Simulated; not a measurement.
# LiIn: stress in a strained cell

Aim: deform LiIn (equal xy, yz and zx engineering shear strains of -2 %) and compute stress, forces and field gradients with LAPW, PAW and all-electron datasets made for the crystal.

Program: an electronic-structure code. Level of theory: DFT PBEsol, scalar-relativistic. These are calculated values, not measurements.

### 1 The structure to begin with

The structure is cubic, space group Fd-3m (No. 227). Conventional cell: a = 6.786 Å, b = 6.786 Å, c = 6.786 Å, α = 90.00°, β = 90.00°, γ = 90.00°. Li (site symmetry -43m) is surrounded by 4 In at 2.94 Å and 4 Li at 2.94 Å. Around In (site symmetry -43m) lie 4 Li at 2.94 Å and 4 In at 2.94 Å.

Structure file:

```
Li In
1.0
     0.00000    3.39300    3.39300
     3.39300    0.00000    3.39300
     3.39300    3.39300    0.00000
Li In
2 2
Direct
  0.00000 0.00000 0.00000
  0.25000 0.25000 0.25000
  0.50000 0.50000 0.50000
  0.75000 0.75000 0.75000
```

Atoms are numbered in the order of the input: Li1, Li2, In3, In4.

### 2 The deformed structure

Space group Fd-3m before, R-3m after.

### 3 LAPW, all electrons

File input.yaml:

```yaml
crystal:
  lattice:
    - [-0.06786, 3.35907, 3.35907]
    - [3.35907, -0.06786, 3.35907]
    - [3.35907, 3.35907, -0.06786]
  atoms:
    - { symbol: Li, position: [0.0, 0.0, 0.0] }
    - { symbol: Li, position: [0.25, 0.25, 0.25] }
    - { symbol: In, position: [0.5, 0.5, 0.5] }
    - { symbol: In, position: [0.75, 0.75, 0.75] }
kpoints:
  mp_grid: { grid: [9, 9, 9] }
  band_path:
    path:
      - [0.0, 0.0, 0.0]
      - [0.5, 0.5, 0.5]
      - [0.2551801333, 0.5, 0.7448198667]
      - [-0.2551801333, 0.2551801333, 0.5]
      - [0.0, 0.0, 0.5]
      - [0.0, 0.0, 0.0]
      - [-0.3775900666, 0.0, 0.3775900666]
      - [0.0, 0.3775900666, 0.6224099334]
      - [0.0, 0.5, 0.5]
    npoints: 5
scf:
  occupations: { method: fermi_dirac, width: 0.03 }
hamiltonian:
  xc: pbesol
  pseudopotentials: { kind: all_electron, lapw: { basis_error: 0.001 } }
output:
  forces: true
  stress: true
  eigenvalues: true
```

Run with:

```console
dft run input.yaml --threads 1 --pin off --max-ram 4096MiB --backend cpu --events-out ev --progress --plain --runs-dir out
```

The log of the run, cut to the lines that bear on the results:

```text
LAPW: plane waves up to 7.966 Å⁻¹, error target 1.0e-3 eV per atom; small_component_spin mean_spin; Li in spheres of 1.440 Å, 3 of its electrons in bands, Dirac shells []; In in spheres of 1.440 Å, 21 of its electrons in bands, Dirac shells []
[...]
Pseudopotentials: kind: all_electron
Pseudopotential: Li, LAPW, valence charge 3, Koelling and Harmon's equation, gaussian nucleus
Pseudopotential: In, LAPW, valence charge 21, Koelling and Harmon's equation, gaussian nucleus
Functional definition: PBEsol
[...]
Crystal: 4 atoms, lattice volume = 78.100 Å³
Basis set: ecut = 241.7554215655066 eV, 669 PW (Γ), exchange–correlation at level 2
Bands: 29, of which v1, the nominal top of the filled ones, is band 24 counted from 1 (23 counted from 0)
Symmetry: 12 space group operations
Space group: R-3m (ITA 166), of the structure as read, at distance tolerance 4.3e-5 Å
k-points: 85 of 729
[...]
SCF iter   1: F=—  HF=-320354.514917 eV  |F-HF|=—  |Δ(HF+E_count)|=         —  Δρ=1.15e-2  dr2=8.27e-2  ethr=1.72e-4  ⟨swp⟩=3.0  Hψ=16829  notcnv=0
[...]
the basis was enlarged: its passes take 140.3 KiB over the memory plan, 1 of 1 planned eigensolver slots
[...]
SCF iter   8: F=-320354.314714 eV  HF=-320354.314715 eV  |F-HF|=7.29e-8  |Δ(HF+E_count)|=   1.18e-7  Δρ=6.61e-6  dr2=9.50e-8  ethr=2.09e-9  ⟨swp⟩=2.0  Hψ=6910  notcnv=0
[...]
NSCF: frozen V_eff on 41 k-points
SCF converged after 8 iterations
Free energy (F): -320354.314714 eV
[...]
E sigma→0 (E₀):  -320354.313423 eV
Entropy (-TS):   -0.002582 eV (-0.646 meV/atom)
Fermi energy:    10.542117 eV
[...]
--- Forces (eV/Å), atoms counted from 1 ---
  atom   1  Li     0.00438868     0.00438868     0.00438868
  atom   2  Li    -0.00438868    -0.00438868    -0.00438868
  atom   3  In    -0.05748286    -0.05748286    -0.05748286
  atom   4  In     0.05748286     0.05748286     0.05748286
[...]
--- Stress (GPa, compression-positive) ---
       -0.061057       0.652707       0.652707
        0.652707      -0.061057       0.652707
        0.652707       0.652707      -0.061057
  P = ⅓ Tr σ = -0.0611 GPa (-0.611 kbar)
--- Band table (eV; the first three rows and the last of 85) ---
[...]
```

Run time: 46 s. Hardware: 1 thread of Arm Neoverse V2, shared host; peak memory 0.61 GiB.

Read from it: pressure -0.06 GPa; no gap; largest force 0.100 eV/Å.

### 4 PAW on the default files

File input.yaml:

```yaml
crystal:
  lattice:
    - [-0.06786, 3.35907, 3.35907]
    - [3.35907, -0.06786, 3.35907]
    - [3.35907, 3.35907, -0.06786]
  atoms:
    - { symbol: Li, position: [0.0, 0.0, 0.0] }
    - { symbol: Li, position: [0.25, 0.25, 0.25] }
    - { symbol: In, position: [0.5, 0.5, 0.5] }
    - { symbol: In, position: [0.75, 0.75, 0.75] }
kpoints:
  mp_grid: { grid: [9, 9, 9] }
scf:
  occupations: { method: fermi_dirac, width: 0.03 }
hamiltonian:
  xc: pbesol
  pseudopotentials: { kind: paw }
output:
  forces: true
  stress: true
  eigenvalues: true
  efg: { contact_densities: true }
```

Run with:

```console
dft run input.yaml --threads 1 --pin off --max-ram 4096MiB --backend cpu --events-out ev --progress --plain --runs-dir out
```

The log of the run, cut to the lines that bear on the results:

```text
In: output.efg is read without spin–orbit coupling, which moves field gradients at and beside such atoms by some per cent and up to a factor of two; PAW files take it under magnetization.noncollinear and magnetization.spin_orbit
[...]
Pseudopotentials: kind: paw
Pseudopotential: Li, paw, valence charge 3, recommended cutoff 420 eV (normal)
Pseudopotential: In, paw, valence charge 13, recommended cutoff 420 eV (normal)
Functional definition: PBEsol
[...]
Crystal: 4 atoms, lattice volume = 78.100 Å³
Basis set: ecut = 420 eV, 1483 PW (Γ), exchange–correlation on 64×64×64 points (8 copies of the dense FFT grid, shifted against one another)
Bands: 20, of which v1, the nominal top of the filled ones, is band 16 counted from 1 (15 counted from 0)
Symmetry: 12 space group operations
Space group: R-3m (ITA 166), of the structure as read, at distance tolerance 4.3e-5 Å
k-points: 85 of 729
[...]
  P = ⅓ Tr σ = -0.0669 GPa (-0.669 kbar)
--- PAW observables at the nuclei: V_zz in 10²¹ V/m², potentials from the cell's mean, atoms counted from 1 ---
  atom   1  Li V_zz =    -0.007838   η = 0.0000   by run symmetry: allowed
            electrostatic potential = -169.425319 V   contact ρ = 92.958716 e/Å³
  atom   2  Li V_zz =    -0.007838   η = 0.0000   by run symmetry: allowed
            electrostatic potential = -169.425319 V   contact ρ = 92.958716 e/Å³
  atom   3  In V_zz =    -2.601573   η = 0.0000   by run symmetry: allowed
            electrostatic potential = -7936.753057 V   contact ρ = 1131376.981249 e/Å³
  atom   4  In V_zz =    -2.601573   η = 0.0000   by run symmetry: allowed
            electrostatic potential = -7936.753057 V   contact ρ = 1131376.981249 e/Å³
--- Band table (eV; the first three rows and the last of 85) ---
  k-point 0: bands = ["-38.4668", "-38.4467", "-6.8528", "-6.7910", "-6.7910", "-6.7608", "-6.7608", "-6.4101", "-6.4101", "-6.3643", "-6.3298", "-6.3298", "-0.9133", "8.8907", "9.0165", "9.0165", "9.1780", "9.3632", "9.3632", "9.7640"]
[...]
```

Run time: 8.8 s. Hardware: 1 thread of Arm Neoverse V2, shared host; peak memory 0.43 GiB.

Result: pressure -0.07 GPa; no gap; largest force 0.100 eV/Å; Vzz Li1 -0.01 (η = 0.00), In3 -2.60 (η = 0.00) (10²¹ V/m²).

### 5 Datasets made for this crystal

input.yaml: that of step 4 with these lines changed.

```diff
@@ -16,3 +16,3 @@
   xc: pbesol
-  pseudopotentials: { kind: paw }
+  pseudopotentials: { kind: all_electron, datasets: crystal }
 output:
```

Run with:

```console
dft run input.yaml --threads 1 --pin off --max-ram 4096MiB --backend cpu --events-out ev --progress --plain --runs-dir out
```

The log of the run, cut to the lines that bear on the results:

```text
[...]
band count auto-derived: 19 (N_el = 28.0; filled up to band 14; 18 by the electrons, moments and atoms)
In: output.efg is read without spin–orbit coupling, which moves field gradients at and beside such atoms by some per cent and up to a factor of two; PAW files take it under magnetization.noncollinear and magnetization.spin_orbit
[...]
Pseudopotentials: kind: all_electron
Pseudopotential: Li, paw, valence charge 1, recommended cutoff 240 eV (normal), Koelling and Harmon's equation, gaussian nucleus
Pseudopotential: In, paw, valence charge 13, recommended cutoff 240 eV (normal), Koelling and Harmon's equation, gaussian nucleus
Functional definition: PBEsol
[...]
Crystal: 4 atoms, lattice volume = 78.100 Å³
Basis set: ecut = 240 eV, 633 PW (Γ), exchange–correlation on 50×50×50 points (8 copies of the dense FFT grid, shifted against one another)
[...]
  P = ⅓ Tr σ = -0.0604 GPa (-0.604 kbar)
--- PAW observables at the nuclei: V_zz in 10²¹ V/m², potentials from the cell's mean, atoms counted from 1 ---
  atom   1  Li V_zz =    -0.008637   η = 0.0000   by run symmetry: allowed
            electrostatic potential = -169.209877 V   contact ρ = 92.964480 e/Å³
  atom   2  Li V_zz =    -0.008637   η = 0.0000   by run symmetry: allowed
            electrostatic potential = -169.209877 V   contact ρ = 92.964480 e/Å³
  atom   3  In V_zz =    -2.594474   η = 0.0000   by run symmetry: allowed
            electrostatic potential = -7934.867994 V   contact ρ = 1131307.073932 e/Å³
  atom   4  In V_zz =    -2.594474   η = 0.0000   by run symmetry: allowed
            electrostatic potential = -7934.867994 V   contact ρ = 1131307.073932 e/Å³
--- Band table (eV; the first three rows and the last of 85) ---
  k-point 0: bands = ["-4.6982", "-4.6362", "-4.6362", "-4.6062", "-4.6062", "-4.2550", "-4.2550", "-4.2095", "-4.1748", "-4.1748", "1.2352", "11.0388", "11.1654", "11.1654", "11.3269", "11.5120", "11.5120"]
[...]
```

It took 14 s on 1 thread of Arm Neoverse V2, shared host; peak memory 0.52 GiB.

Read from it: pressure -0.06 GPa; no gap; largest force 0.100 eV/Å; Vzz Li1 -0.01 (η = 0.00), In3 -2.59 (η = 0.00) (10²¹ V/m²).

### 6 Side by side

Stress (GPa, compression positive):

```csv
method,xx,yy,zz,yz,xz,xy
LAPW,-0.06,-0.06,-0.06,0.65,0.65,0.65
PAW,-0.07,-0.07,-0.07,0.65,0.65,0.65
crystal datasets,-0.06,-0.06,-0.06,0.65,0.65,0.65
```

Forces (eV/Å):

```csv
atom,LAPW x,LAPW y,LAPW z,PAW x,PAW y,PAW z,crystal datasets x,crystal datasets y,crystal datasets z
Li1,0.004,0.004,0.004,0.004,0.004,0.004,0.004,0.004,0.004
Li2,-0.004,-0.004,-0.004,-0.004,-0.004,-0.004,-0.004,-0.004,-0.004
In3,-0.057,-0.057,-0.057,-0.058,-0.058,-0.058,-0.058,-0.058,-0.058
In4,0.057,0.057,0.057,0.058,0.058,0.058,0.058,0.058,0.058
```

```
          method  pressure (GPa)  largest force (eV/Å)  Vzz Li1 (10²¹ V/m²)  Vzz In3 (10²¹ V/m²)  SCF cycles, by the record's count
            LAPW           -0.06                 0.100                    –                    –                                  8
             PAW           -0.07                 0.100                -0.01                -2.60                                  7
crystal datasets           -0.06                 0.100                -0.01                -2.59                                  9
```

### 7 Outcome

| quantity | value |
| --- | --- |
| pressure | LAPW -0.06, PAW -0.07, crystal datasets -0.06 GPa |
| largest shear or deviatoric stress (LAPW) | 0.65 GPa |

In words: The largest part of the stress beyond the pressure is 0.65 GPa in size; the atoms are carried along and not relaxed. No run of the undeformed cell stands beside it, so pressure and stress hold what the given cell had before the change, as far as its symmetry allows. PAW: stress within 0.01 GPa of LAPW, forces within 1 meV/Å. Crystal datasets: stress within 0.01 GPa of LAPW, forces within 1 meV/Å.
